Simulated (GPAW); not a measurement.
# Nb3Ru (Fm-3m) in GPAW: reference runs

Reference runs on Nb3Ru: the cell as given and a disturbed copy.

Program: GPAW 26.7.0. These are calculated values, not measurements. Logs are shortened: lines on timing, memory, paths and dates and some standing lists are left out, and cuts for length are marked. The log counts tension as positive stress, the text compression.

### 1 The crystal as given

The structure is cubic, space group Fm-3m (No. 225). The conventional cell has a = 6.464 Å, b = 6.464 Å, c = 6.464 Å, α = 90.00°, β = 90.00°, γ = 90.00°. Ru (site symmetry m-3m) is surrounded by 8 Nb at 2.80 Å. Nb (site symmetry m-3m) has 8 Nb at 2.80 Å as nearest neighbours. Around Nb (site symmetry -43m) lie 4 Ru at 2.80 Å and 4 Nb at 2.80 Å.

The cell comes from a database or a generator and needn't be the stable form of this composition.

### 2 Single point, PBEsol

run.py

```python
from ase import Atoms
from ase.dft.bandgap import bandgap
from ase.io import write
from ase.units import Bohr, GPa
from gpaw import GPAW, PW, setup_paths
from gpaw.elf import elf_from_dft_calculation

setup_paths.insert(0, '.')

atoms = Atoms(['Ru', 'Nb', 'Nb', 'Nb'],
              cell=[[0.0, 3.23185431, 3.23185431],
                    [3.23185431, 0.0, 3.23185431],
                    [3.23185431, 3.23185431, 0.0]],
              scaled_positions=[[0.0, 0.0, 0.0],
                                [0.5, 0.5, 0.5],
                                [0.75, 0.75, 0.75],
                                [0.25, 0.25, 0.25]],
              pbc=True)

calc = GPAW(mode=PW(600),
            xc='PBEsol',
            kpts={'size': (7, 7, 7), 'gamma': True},
            occupations={'name': 'fermi-dirac', 'width': 0.05},
            nbands=49,
            convergence={'density': 1e-05, 'energy': 1e-05},
            maxiter=150,
            txt='gpaw.txt')
atoms.calc = calc
energy = atoms.get_potential_energy()
forces = atoms.get_forces()
stress = atoms.get_stress()
calc.write('gs.gpw')
write('result.traj', atoms)
print(f'Energy: {energy:.6f} eV')
print('Forces (eV/A):')
print(forces.round(4))
print('Stress (GPa):', (stress / GPa).round(3))
print('Fermi level:', round(calc.get_fermi_level(), 4), 'eV')
print(f'Gap: {bandgap(calc)[0]:.4f} eV, direct: {bandgap(calc, direct=True)[0]:.4f} eV')

# fields on the real-space grid
write('density.cube', atoms, data=calc.get_pseudo_density() * Bohr**3)
write('potential.cube', atoms, data=calc.get_electrostatic_potential())
write('elf.cube', atoms, data=elf_from_dft_calculation(calc).data)
```

Potentials or basis: PAW data sets generated in the run's folder for this functional, pw.

Started as:

```console
> gpaw-setup -f PBEsol Nb Ru
> OMP_NUM_THREADS=1 python run.py
```

gpaw.txt:

```text
__  _  _
 | _ |_)|_||  |
 |__||  | ||/\| - 26.7.0

Input parameters:
  mode=PW(ecut=600.0),
  convergence={'density': 1e-05, 'energy': 1e-05},
  kpts=MonkhorstPack(size=(7, 7, 7), gamma=True),
  maxiter=150,
  nbands=49,
  occupations=Occupations(name='fermi-dirac', width=0.05),
  xc=XC(name='PBEsol')

Diagonalizing LCAO Hamiltonian
Converting LCAO to pw mode

                      Nb

                 Nb

            Nb

       Ru

Atoms  # Å, Bohr magnetons
|   | symbol |        x |        y |        z |    initial magnetic moments |
|---|--------|----------|----------|----------|-----------------------------|
| 0 |     Ru | 0.000000 | 0.000000 | 0.000000 | ( 0.0000,  0.0000,  0.0000) |
| 1 |     Nb | 3.231854 | 3.231854 | 3.231854 | ( 0.0000,  0.0000,  0.0000) |
| 2 |     Nb | 4.847781 | 4.847781 | 4.847781 | ( 0.0000,  0.0000,  0.0000) |
| 3 |     Nb | 1.615927 | 1.615927 | 1.615927 | ( 0.0000,  0.0000,  0.0000) |

Unit cell  # Å
| periodic |        x |        y |        z |  lengths |    angles |
|----------|----------|----------|----------|----------|-----------|
|      yes | 0.000000 | 3.231854 | 3.231854 | 4.570532 | 60.000000 |
|      yes | 3.231854 | 0.000000 | 3.231854 | 4.570532 | 60.000000 |
|      yes | 3.231854 | 3.231854 | 0.000000 | 4.570532 | 60.000000 |

Number of symmetries: 48
Symmetry operations  # r_c * U_cc + t_c -> r_c
|    | kind |            matrix            |
|----|------|------------------------------|
|  0 |  σ   |  1, 0, 0,  1, 0,-1,  1,-1, 0 |
|  1 |  C2  |  1, 0, 0,  1,-1, 0,  1, 0,-1 |
|  2 |  E   |  1, 0, 0,  0, 1, 0,  0, 0, 1 |
|  3 |  σ   |  1, 0, 0,  0, 0, 1,  0, 1, 0 |
|  4 |  C4  |  1, 0,-1,  1, 0, 0,  1,-1, 0 |
|  5 |  S6  |  1, 0,-1,  1,-1, 0,  1, 0, 0 |
|  6 |  σ   |  1, 0,-1,  0, 1,-1,  0, 0,-1 |
|  7 |  C3  |  1, 0,-1,  0, 0,-1,  0, 1,-1 |
|  8 |  S6  |  1,-1, 0,  1, 0, 0,  1, 0,-1 |
|  9 |  C4  |  1,-1, 0,  1, 0,-1,  1, 0, 0 |
| 10 |  C3  |  1,-1, 0,  0,-1, 1,  0,-1, 0 |
| 11 |  σ   |  1,-1, 0,  0,-1, 0,  0,-1, 1 |
| 12 |  σ   |  0, 1, 0,  1, 0, 0,  0, 0, 1 |
| 13 |  C4  |  0, 1, 0,  0, 1,-1, -1, 1, 0 |
| 14 |  C3  |  0, 1, 0,  0, 0, 1,  1, 0, 0 |
| 15 |  S6  |  0, 1, 0, -1, 1, 0,  0, 1,-1 |
| 16 |  C2  |  0, 1,-1,  1, 0,-1,  0, 0,-1 |
| 17 |  σ   |  0, 1,-1,  0, 1, 0, -1, 1, 0 |
| 18 |  S4  |  0, 1,-1,  0, 0,-1,  1, 0,-1 |
| 19 |  C4  |  0, 1,-1, -1, 1, 0,  0, 1, 0 |
| 20 |  C3  |  0, 0, 1,  1, 0, 0,  0, 1, 0 |
| 21 |  σ   |  0, 0, 1,  0, 1, 0,  1, 0, 0 |
| 22 |  S6  |  0, 0, 1,  0,-1, 1, -1, 0, 1 |
| 23 |  C4  |  0, 0, 1, -1, 0, 1,  0,-1, 1 |
| 24 |  S4  |  0, 0,-1,  1, 0,-1,  0, 1,-1 |
| 25 |  C3  |  0, 0,-1,  0, 1,-1,  1, 0,-1 |
| 26 |  C2  |  0, 0,-1,  0,-1, 0, -1, 0, 0 |
| 27 |  S6  |  0, 0,-1, -1, 0, 0,  0,-1, 0 |
| 28 |  S4  |  0,-1, 1,  1,-1, 0,  0,-1, 0 |
| 29 |  C4  |  0,-1, 1,  0, 0, 1, -1, 0, 1 |
| 30 |  C2  |  0,-1, 1,  0,-1, 0,  1,-1, 0 |
| 31 |  σ   |  0,-1, 1, -1, 0, 1,  0, 0, 1 |
| 32 |  C3  |  0,-1, 0,  1,-1, 0,  0,-1, 1 |
| 33 |  S6  |  0,-1, 0,  0, 0,-1, -1, 0, 0 |
| 34 |  S4  |  0,-1, 0,  0,-1, 1,  1,-1, 0 |
| 35 |  C2  |  0,-1, 0, -1, 0, 0,  0, 0,-1 |
| 36 |  C2  | -1, 1, 0,  0, 1, 0,  0, 1,-1 |
| 37 |  S6  | -1, 1, 0,  0, 1,-1,  0, 1, 0 |
| 38 |  S4  | -1, 1, 0, -1, 0, 1, -1, 0, 0 |
| 39 |  C3  | -1, 1, 0, -1, 0, 0, -1, 0, 1 |
| 40 |  S6  | -1, 0, 1,  0, 0, 1,  0,-1, 1 |
| 41 |  C2  | -1, 0, 1,  0,-1, 1,  0, 0, 1 |
| 42 |  C3  | -1, 0, 1, -1, 1, 0, -1, 0, 0 |
| 43 |  S4  | -1, 0, 1, -1, 0, 0, -1, 1, 0 |
| 44 |  C2  | -1, 0, 0,  0, 0,-1,  0,-1, 0 |
| 45 |  i   | -1, 0, 0,  0,-1, 0,  0, 0,-1 |
| 46 |  σ   | -1, 0, 0, -1, 1, 0, -1, 0, 1 |
| 47 |  C2  | -1, 0, 0, -1, 0, 1, -1, 1, 0 |

BZ-sampling:
  Number of BZ points: 343
  Number of IBZ points: 20

  Monkhorst-Pack size: [7, 7, 7]
  Monkhorst-Pack shift: [0, 0, 0]

K-points  # in reciprocal-cell coordinates
|     |                                coordinates |     weight |
|-----|--------------------------------------------|------------|
|   0 | (  0.00000000,   0.00000000,   0.00000000) | 0.00291545 |
|   1 | (  0.14285714,   0.14285714,   0.00000000) | 0.01749271 |
|   2 | (  0.14285714,   0.14285714,   0.14285714) | 0.02332362 |
|   3 | (  0.28571429,   0.14285714,   0.14285714) | 0.03498542 |
|   4 | (  0.28571429,   0.28571429,   0.00000000) | 0.01749271 |
|   5 | (  0.28571429,   0.28571429,   0.14285714) | 0.06997085 |
|   6 | (  0.28571429,   0.28571429,   0.28571429) | 0.02332362 |
|   7 | (  0.42857143,  -0.28571429,  -0.28571429) | 0.03498542 |
|   8 | (  0.42857143,   0.28571429,  -0.42857143) | 0.13994169 |
|   9 | (  0.42857143,   0.28571429,  -0.28571429) | 0.06997085 |
| ... |                                            |            |
|  19 | (  0.42857143,   0.42857143,   0.42857143) | 0.02332362 |

Plane wave coefficients: 2266
Cutoff: 600.0 eV

Spin-components: 1 (collinear spins)
Bands:           49
Projectors:      24
Spin-degeneracy: 2
Datatype:        complex128

Parallelization:
  kpt:    1
  domain: 1
  band:   1

Density:
  Valence electrons: 55.0
  Components: 1
  Grid points: [27 27 27]
  Charge: 0.0  # |e|

Potential:
  Grid points: [27 27 27]

species:
  Ru:
    name:    Ruthenium
    Z:       44.0
    valence: 16
    core:    28
    charge:  0.0  # [|e|]
    compensation charges:
      type: gauss
      rc: 0.39  # [Å]
      lmax: 2
    cutoffs:
      filter: 2.16  # [Å]
      core: 1.30  # [Å]
    projectors
    | kind |    occ | energy [eV] | rcut [Å] |
    |------|--------|-------------|----------|
    |   4s |  2.000 |     -76.260 |    1.281 |
    |   5s |  1.000 |      -4.265 |    1.281 |
    |   4p |  6.000 |     -46.387 |    1.286 |
    |   5p |  0.000 |      -0.866 |    1.286 |
    |   4d |  7.000 |      -5.218 |    1.254 |
    |    d |        |      21.994 |    1.254 |

    Using partial waves for Ru as LCAO basis

  Nb:
    name:    Niobium
    Z:       41.0
    valence: 13
    core:    28
    charge:  0.0  # [|e|]
    compensation charges:
      type: gauss
      rc: 0.40  # [Å]
      lmax: 2
    cutoffs:
      filter: 2.35  # [Å]
      core: 1.51  # [Å]
    projectors
    | kind |    occ | energy [eV] | rcut [Å] |
    |------|--------|-------------|----------|
    |   4s |  2.000 |     -58.318 |    1.323 |
    |   5s |  1.000 |      -4.011 |    1.323 |
    |   4p |  6.000 |     -34.497 |    1.323 |
    |   5p |  0.000 |      -1.086 |    1.323 |
    |   4d |  4.000 |      -3.056 |    1.244 |
    |    d |        |      24.155 |    1.244 |

    Using partial waves for Nb as LCAO basis

Reference energy: -434727.874740  # eV

eigensolver:
[... 26 lines left out ...]
convergence criteria:
- Maximum integral of absolute [dens]ity change: 1e-05 electrons / valence electron
- Maximum [total energy] change in last 3 cyles: 1e-05 eV / valence electron
- Maximum integral of absolute [eigenst]ate change: 4e-08 eV^2 / valence electron
maximum number of iterations: 150

SCF iterations
|iter     | |      energy | eigst |  dens |
|---------|-|-------------|-------|-------|
|iter:   1| |  -47.443150 | +0.21 |       |
|iter:   2| |  -46.875200 | -1.97 | -1.02 |
|iter:   3| |  -45.426752 | -1.10 | -1.05 |
|iter:   4| |  -44.622867 | -1.63 | -1.27 |
|iter:   5| |  -44.417541 | -2.64 | -1.67 |
|iter:   6| |  -44.413908 | -3.92 | -2.02 |
|iter:   7| |  -44.412362 | -3.80 | -2.17 |
|iter:   8| |  -44.412005 | -4.83 | -2.99 |
|iter:   9| |  -44.412006c| -6.76 | -3.80 |
|iter:  10| |  -44.412011c| -7.34 | -4.07 |
|iter:  11| |  -44.412010c| -8.30c| -5.14c|

Converged in 11 steps
Energy contributions relative to reference atoms: (reference = -434727.874740)

Energy contributions:
  Kinetic:         -18.381820
  Coulomb:          -0.911545
  Zero:             -0.307860
  External:          0.000000
  Xc:              -24.801421
  Entropy:          -0.018730
  Spinorbit:         0.000000
  ----------------------------
  Free energy:     -44.421375
  Extrapolated:    -44.412010

dipole moment: (-22.712813, -22.712813, -22.712813)  # |e|*Ang

Fermi level: 11.790
Eigenvalues  # (at kpt = [0.000, 0.000, 0.000])
| band index |      eig [eV] | occ [0-2] |
|------------|---------------|-----------|
|          0 |       -60.778 |     2.000 |
|        ... |               |           |
|         20 |         9.363 |     2.000 |
|         21 |         9.363 |     2.000 |
|         22 |        10.053 |     2.000 |
|         23 |        10.053 |     2.000 |
|         24 |        10.053 |     2.000 |
|         25 |        11.447 |     1.998 |
[... 8 lines left out ...]
|         34 |        16.377 |     0.000 |
|         35 |        16.377 |     0.000 |
|        ... |               |           |
|         48 |        30.576 |     0.000 |

No gap
No difference between direct/indirect transitions

Forces  # eV/Ang
|       x |        y |        z |
|---------|----------|----------|
| 0.00000 | -0.00000 | -0.00000 |  # Ru   0
| 0.00000 | -0.00000 |  0.00000 |  # Nb   1
| 0.00000 |  0.00000 |  0.00000 |  # Nb   2
| 0.00000 | -0.00000 | -0.00000 |  # Nb   3

Stress tensor  # eV/Ang^3
|        x |         y |         z |
|----------|-----------|-----------|
| 0.052008 |  0.000000 |  0.000000 |
| 0.000000 |  0.052008 | -0.000000 |
| 0.000000 | -0.000000 |  0.052008 |

# Writing to gs.gpw (mode='')
```

Run time: 69 s. Hardware: 1 thread of Arm Neoverse V1, shared host; peak memory 0.23 GiB.

What came out:

* Free energy: -44.4214 eV
* Pressure: -8.3 GPa
* Band gap on the k mesh: none (metal or under the smearing width)

### 3 Single point, PBEsol (atoms moved at random, drawn with an rms of 0.05 Å)

Edit run.py of step 2 so:

```diff
@@ -3,5 +3,4 @@
 from ase.io import write
-from ase.units import Bohr, GPa
+from ase.units import GPa
 from gpaw import GPAW, PW, setup_paths
-from gpaw.elf import elf_from_dft_calculation
 
@@ -13,6 +12,6 @@
                     [3.23185431, 3.23185431, 0.0]],
-              scaled_positions=[[0.0, 0.0, 0.0],
-                                [0.5, 0.5, 0.5],
-                                [0.75, 0.75, 0.75],
-                                [0.25, 0.25, 0.25]],
+              scaled_positions=[[-0.00694, 0.006662, 0.008443],
+                                [0.511477, 0.502365, 0.495733],
+                                [0.748481, 0.759241, 0.742139],
+                                [0.248784, 0.251787, 0.243001]],
               pbc=True)
@@ -39,6 +38 @@
 print(f'Gap: {bandgap(calc)[0]:.4f} eV, direct: {bandgap(calc, direct=True)[0]:.4f} eV')
-
-# fields on the real-space grid
-write('density.cube', atoms, data=calc.get_pseudo_density() * Bohr**3)
-write('potential.cube', atoms, data=calc.get_electrostatic_potential())
-write('elf.cube', atoms, data=elf_from_dft_calculation(calc).data)
```

Potentials or basis: PAW data sets generated in the run's folder for this functional, pw.

Started as:

```console
> gpaw-setup -f PBEsol Nb Ru
> OMP_NUM_THREADS=1 python run.py
```

gpaw.txt:

```text
__  _  _
 | _ |_)|_||  |
 |__||  | ||/\| - 26.7.0

Input parameters:
  mode=PW(ecut=600.0),
  convergence={'density': 1e-05, 'energy': 1e-05},
  kpts=MonkhorstPack(size=(7, 7, 7), gamma=True),
  maxiter=150,
  nbands=49,
  occupations=Occupations(name='fermi-dirac', width=0.05),
  xc=XC(name='PBEsol')

Diagonalizing LCAO Hamiltonian
Converting LCAO to pw mode

                      Nb

                 Nb

            Nb

       Ru

Atoms  # Å, Bohr magnetons
|   | symbol |        x |        y |         z |    initial magnetic moments |
|---|--------|----------|----------|-----------|-----------------------------|
| 0 |     Ru | 0.048817 | 0.004857 | -0.000898 | ( 0.0000,  0.0000,  0.0000) |
| 1 |     Nb | 3.225707 | 3.255156 |  3.276590 | ( 0.0000,  0.0000,  0.0000) |
| 2 |     Nb | 4.852241 | 4.817467 |  4.872738 | ( 0.0000,  0.0000,  0.0000) |
| 3 |     Nb | 1.599083 | 1.589377 |  1.617773 | ( 0.0000,  0.0000,  0.0000) |

Unit cell  # Å
| periodic |        x |        y |        z |  lengths |    angles |
|----------|----------|----------|----------|----------|-----------|
|      yes | 0.000000 | 3.231854 | 3.231854 | 4.570532 | 60.000000 |
|      yes | 3.231854 | 0.000000 | 3.231854 | 4.570532 | 60.000000 |
|      yes | 3.231854 | 3.231854 | 0.000000 | 4.570532 | 60.000000 |

Number of symmetries: 1
Symmetry operations  # r_c * U_cc + t_c -> r_c
|   | kind |            matrix            |
|---|------|------------------------------|
| 0 |  E   |  1, 0, 0,  0, 1, 0,  0, 0, 1 |

BZ-sampling:
  Number of BZ points: 343
  Number of IBZ points: 172

  Monkhorst-Pack size: [7, 7, 7]
  Monkhorst-Pack shift: [0, 0, 0]

K-points  # in reciprocal-cell coordinates
|     |                                coordinates |     weight |
|-----|--------------------------------------------|------------|
|   0 | (  0.00000000,   0.00000000,   0.00000000) | 0.00291545 |
|   1 | (  0.00000000,   0.00000000,   0.14285714) | 0.00583090 |
|   2 | (  0.00000000,   0.00000000,   0.28571429) | 0.00583090 |
|   3 | (  0.00000000,   0.00000000,   0.42857143) | 0.00583090 |
|   4 | (  0.00000000,   0.14285714,  -0.42857143) | 0.00583090 |
|   5 | (  0.00000000,   0.14285714,  -0.28571429) | 0.00583090 |
|   6 | (  0.00000000,   0.14285714,  -0.14285714) | 0.00583090 |
|   7 | (  0.00000000,   0.14285714,   0.00000000) | 0.00583090 |
|   8 | (  0.00000000,   0.14285714,   0.14285714) | 0.00583090 |
|   9 | (  0.00000000,   0.14285714,   0.28571429) | 0.00583090 |
| ... |                                            |            |
| 171 | (  0.42857143,   0.42857143,   0.42857143) | 0.00583090 |

Plane wave coefficients: 2266
Cutoff: 600.0 eV

Spin-components: 1 (collinear spins)
Bands:           49
Projectors:      24
Spin-degeneracy: 2
Datatype:        complex128

Parallelization:
  kpt:    1
  domain: 1
  band:   1

Density:
  Valence electrons: 55.0
  Components: 1
  Grid points: [27 27 27]
  Charge: 0.0  # |e|

Potential:
  Grid points: [27 27 27]

species:
  Ru:
    name:    Ruthenium
    Z:       44.0
    valence: 16
    core:    28
    charge:  0.0  # [|e|]
    compensation charges:
      type: gauss
      rc: 0.39  # [Å]
      lmax: 2
    cutoffs:
      filter: 2.16  # [Å]
      core: 1.30  # [Å]
    projectors
    | kind |    occ | energy [eV] | rcut [Å] |
    |------|--------|-------------|----------|
    |   4s |  2.000 |     -76.260 |    1.281 |
    |   5s |  1.000 |      -4.265 |    1.281 |
    |   4p |  6.000 |     -46.387 |    1.286 |
    |   5p |  0.000 |      -0.866 |    1.286 |
    |   4d |  7.000 |      -5.218 |    1.254 |
    |    d |        |      21.994 |    1.254 |

    Using partial waves for Ru as LCAO basis

  Nb:
    name:    Niobium
    Z:       41.0
    valence: 13
    core:    28
    charge:  0.0  # [|e|]
    compensation charges:
      type: gauss
      rc: 0.40  # [Å]
      lmax: 2
    cutoffs:
      filter: 2.35  # [Å]
      core: 1.51  # [Å]
    projectors
    | kind |    occ | energy [eV] | rcut [Å] |
    |------|--------|-------------|----------|
    |   4s |  2.000 |     -58.318 |    1.323 |
    |   5s |  1.000 |      -4.011 |    1.323 |
    |   4p |  6.000 |     -34.497 |    1.323 |
    |   5p |  0.000 |      -1.086 |    1.323 |
    |   4d |  4.000 |      -3.056 |    1.244 |
    |    d |        |      24.155 |    1.244 |

    Using partial waves for Nb as LCAO basis

Reference energy: -434727.874740  # eV

eigensolver:
[... 26 lines left out ...]
convergence criteria:
- Maximum integral of absolute [dens]ity change: 1e-05 electrons / valence electron
- Maximum [total energy] change in last 3 cyles: 1e-05 eV / valence electron
- Maximum integral of absolute [eigenst]ate change: 4e-08 eV^2 / valence electron
maximum number of iterations: 150

SCF iterations
|iter     | |      energy | eigst |  dens |
|---------|-|-------------|-------|-------|
|iter:   1| |  -47.392349 | +0.21 |       |
|iter:   2| |  -46.826742 | -1.97 | -1.02 |
|iter:   3| |  -45.388967 | -1.10 | -1.05 |
|iter:   4| |  -44.590691 | -1.63 | -1.27 |
|iter:   5| |  -44.377778 | -2.63 | -1.66 |
|iter:   6| |  -44.373812 | -3.92 | -2.02 |
|iter:   7| |  -44.372390 | -3.78 | -2.16 |
|iter:   8| |  -44.372032 | -4.82 | -2.98 |
|iter:   9| |  -44.372034c| -6.67 | -3.78 |
|iter:  10| |  -44.372037c| -7.24 | -3.99 |
|iter:  11| |  -44.372037c| -7.56c| -4.06 |
|iter:  12| |  -44.372037c| -8.22c| -5.05c|

Converged in 12 steps
Energy contributions relative to reference atoms: (reference = -434727.874740)

Energy contributions:
  Kinetic:         -17.913923
  Coulomb:          -1.247541
  Zero:             -0.311368
  External:          0.000000
  Xc:              -24.890020
  Entropy:          -0.018371
  Spinorbit:         0.000000
  ----------------------------
  Free energy:     -44.381222
  Extrapolated:    -44.372037

dipole moment: (-22.052305, -0.262546, 0.191730)  # |e|*Ang

Fermi level: 11.791
Eigenvalues  # (at kpt = [0.000, 0.000, 0.000])
| band index |      eig [eV] | occ [0-2] |
|------------|---------------|-----------|
|          0 |       -60.777 |     2.000 |
|        ... |               |           |
|         20 |         9.360 |     2.000 |
|         21 |         9.366 |     2.000 |
|         22 |        10.053 |     2.000 |
|         23 |        10.055 |     2.000 |
|         24 |        10.061 |     2.000 |
|         25 |        11.425 |     1.999 |
[... 8 lines left out ...]
|         34 |        16.322 |     0.000 |
|         35 |        16.366 |     0.000 |
|        ... |               |           |
|         48 |        26.818 |     0.000 |

No gap
No difference between direct/indirect transitions

Forces  # eV/Ang
|        x |        y |        z |
|----------|----------|----------|
| -0.46941 | -0.13724 |  0.20905 |  # Ru   0
|  0.16112 | -0.52204 | -0.41425 |  # Nb   1
|  0.01445 |  0.35621 | -0.06014 |  # Nb   2
|  0.29381 |  0.30303 |  0.26534 |  # Nb   3

Stress tensor  # eV/Ang^3
|         x |         y |         z |
|-----------|-----------|-----------|
|  0.049741 | -0.000181 | -0.000152 |
| -0.000181 |  0.050954 | -0.000060 |
| -0.000152 | -0.000060 |  0.049787 |

# Writing to gs.gpw (mode='')
```

It took 9.3 min on 1 thread of Arm Neoverse V1, shared host; peak memory 0.56 GiB.

What came out:

- Free energy: -44.3812 eV
- Pressure: -8.0 GPa
- Largest force: 0.686 eV/Å
- Band gap on the k mesh: none (metal or under the smearing width)

Forces on the atoms (eV/Å):
```
Ru  -0.469 -0.137  0.209
Nb   0.161 -0.522 -0.414
Nb   0.014  0.356 -0.060
Nb   0.294  0.303  0.265
```

Stress tensor (GPa, compression positive):
```
-7.97  0.03  0.02
 0.03 -8.16  0.01
 0.02  0.01 -7.98
```
